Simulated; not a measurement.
Geometry optimisation, DFT PBEsol, scalar-relativistic, plane waves, PAW.

Input file:

```yaml
crystal:
  lattice:
    - [10.182814, 0.0, 0.0]
    - [-2.545704, 5.812303, 0.0]
    - [0.0, 0.0, 16.123437]
  atoms:
    - { symbol: Zr, position: [0.0, 0.0, 0.06202152] }
    - { symbol: Zr, position: [0.14897892, 0.59591556, 0.13299093] }
    - { symbol: O, position: [0.33800766, 0.85203047, 0.17582451] }
    - { symbol: O, position: [0.43902875, 0.25611491, 0.1048551] }
    - { symbol: O, position: [0.20995018, 0.33980064, 0.09015735] }
    - { symbol: O, position: [0.10892909, 0.9357162, 0.16112677] }
    - { symbol: Zr, position: [0.29795781, 0.19183117, 0.20396035] }
    - { symbol: Zr, position: [0.44693672, 0.78774673, 0.27492977] }
    - { symbol: O, position: [0.13596543, 0.0438617, 0.31776335] }
    - { symbol: O, position: [0.23698655, 0.44794609, 0.24679393] }
    - { symbol: O, position: [0.00790798, 0.53163182, 0.23209619] }
    - { symbol: O, position: [0.40688687, 0.12754743, 0.30306561] }
    - { symbol: Zr, position: [0.50000001, 0.0, 0.06202152] }
    - { symbol: Zr, position: [0.64897892, 0.59591556, 0.13299093] }
    - { symbol: O, position: [0.83800767, 0.85203047, 0.17582451] }
    - { symbol: O, position: [0.93902875, 0.25611491, 0.1048551] }
    - { symbol: O, position: [0.70995019, 0.33980064, 0.09015735] }
    - { symbol: O, position: [0.6089291, 0.9357162, 0.16112677] }
    - { symbol: Zr, position: [0.79795781, 0.19183117, 0.20396035] }
    - { symbol: Zr, position: [0.94693673, 0.78774673, 0.27492977] }
    - { symbol: O, position: [0.63596544, 0.0438617, 0.31776335] }
    - { symbol: O, position: [0.73698655, 0.44794609, 0.24679393] }
    - { symbol: O, position: [0.50790798, 0.53163182, 0.23209619] }
    - { symbol: O, position: [0.90688688, 0.12754743, 0.30306561] }
    - { symbol: Si, position: [0.99659637, 0.98638525, 0.44180638], spin: 1.0 }
    - { symbol: F, position: [1.03027009, 1.45441336, 0.30039733] }
    - { symbol: F, position: [0.90766313, 0.71721072, 0.46890979] }
    - { symbol: F, position: [1.16591406, 1.08813397, 0.46890979] }
magnetization:
  spin_polarized: true
basis:
  ecutwfc: 420.0
kpoints:
  mp_grid: { grid: [1, 2, 1] }
hamiltonian:
  xc: pbesol
  pseudopotentials: { kind: paw, paw: { folder: soft_1 } }
scf:
  occupations: { method: gaussian, width: 0.02 }
  lower_state_search: "off"
relax:
  f_tol: 0.03
  max_steps: 60
  adjacent_minimum: "off"
  constraints: [{ sites: [0, 4, 12, 16] }]
```

Command:

```bash
$ dft run input.yaml --threads 4 --pin off --max-ram 10240MiB --backend cpu --events-out ev --progress --plain --runs-dir out
```

Task: Where does it end, and by what steps?

Result: It converged. The force dipped under the threshold on the way, but the program's further checks kept it going. Limits of this set-up: coarse k mesh, thin slab, slab without dipole correction, PAW files made for another functional. After 24 steps the energy has fallen by 25.400 eV; F26 moved furthest, 2.22 Å. Parted: O3–Zr7 (2.39 → 3.37 Å), O11–F26 (1.26 → 3.40 Å), O15–Zr19 (2.39 → 3.49 Å), Zr20–F26 (2.61 → 4.00 Å). Joined: O9–Si25 (2.39 → 1.59 Å), Zr20–F27 (3.16 → 2.61 Å), Si25–F26 (3.65 → 1.57 Å).

| step | energy less start (eV) | largest force component (eV/Å) | accepted |
| --- | --- | --- | --- |
| 0 | 0.0000 | 7.648 | yes |
| 1 | -6.8408 | 3.742 | yes |
| 2 | -11.7657 | 2.349 | yes |
| 3 | -13.3140 | 1.722 | yes |
| 4 | -14.7334 | 0.934 | yes |
| 5 | -15.4947 | 0.547 | yes |
| 6 | -15.9639 | 0.587 | yes |
| 7 | -16.3331 | 0.792 | yes |
| 8 | -16.8067 | 1.475 | yes |
| 9 | -17.4253 | 2.658 | yes |
| 10 | -18.1705 | 3.571 | yes |
| 11 | -19.1438 | 4.344 | yes |
| 12 | -20.8271 | 4.506 | yes |
| 13 | -22.6022 | 4.232 | yes |
| 14 | -24.0835 | 2.926 | yes |
| 15 | -24.8108 | 1.852 | yes |
| 16 | -25.1782 | 1.368 | yes |
| 17 | -25.2892 | 0.753 | yes |
| 18 | -25.3598 | 0.210 | yes |
| 19 | -25.3824 | 0.163 | yes |
| 20 | -25.3848 | 0.165 | yes |
| 21 | -25.3960 | 0.084 | yes |
| 22 | -25.3983 | 0.091 | yes |
| 23 | -25.4003 | 0.029 | yes |
| 24 | -25.4003 | 0.029 | yes |

```xyz
28
Lattice="10.1828 0.0000 0.0000 -2.5457 5.8123 0.0000 0.0000 0.0000 16.1234" Properties=species:S:1:pos:R:3
Zr 0.000 0.000 1.000
Zr -0.074 3.118 2.372
O 1.425 4.521 1.806
O 3.868 1.410 1.673
O 1.273 1.975 1.454
O -1.203 5.159 2.339
Zr 2.352 1.288 3.254
Zr 2.418 4.656 3.815
O 0.984 0.313 4.852
O 1.086 2.841 3.920
O -1.538 2.808 3.730
O 3.357 -0.136 4.166
Zr 5.091 0.000 1.000
Zr 4.996 3.130 2.359
O 6.610 4.445 1.783
O 8.968 1.391 1.545
O 6.364 1.975 1.454
O 3.990 5.006 2.064
Zr 7.365 1.251 3.233
Zr 7.496 4.532 3.862
O 6.050 0.308 4.410
O 6.184 2.951 3.927
O 3.546 2.883 3.774
O 8.640 -0.013 4.061
Si 8.062 6.180 6.337
F 7.014 7.291 6.720
F 7.340 4.733 6.459
F 9.171 6.236 7.461
```

Whether the end is a true minimum wasn't checked by a vibrational analysis.

The run took 6.3 min on 4 threads of Arm Neoverse V1, with other jobs on the host, peak memory 2.4 GiB.
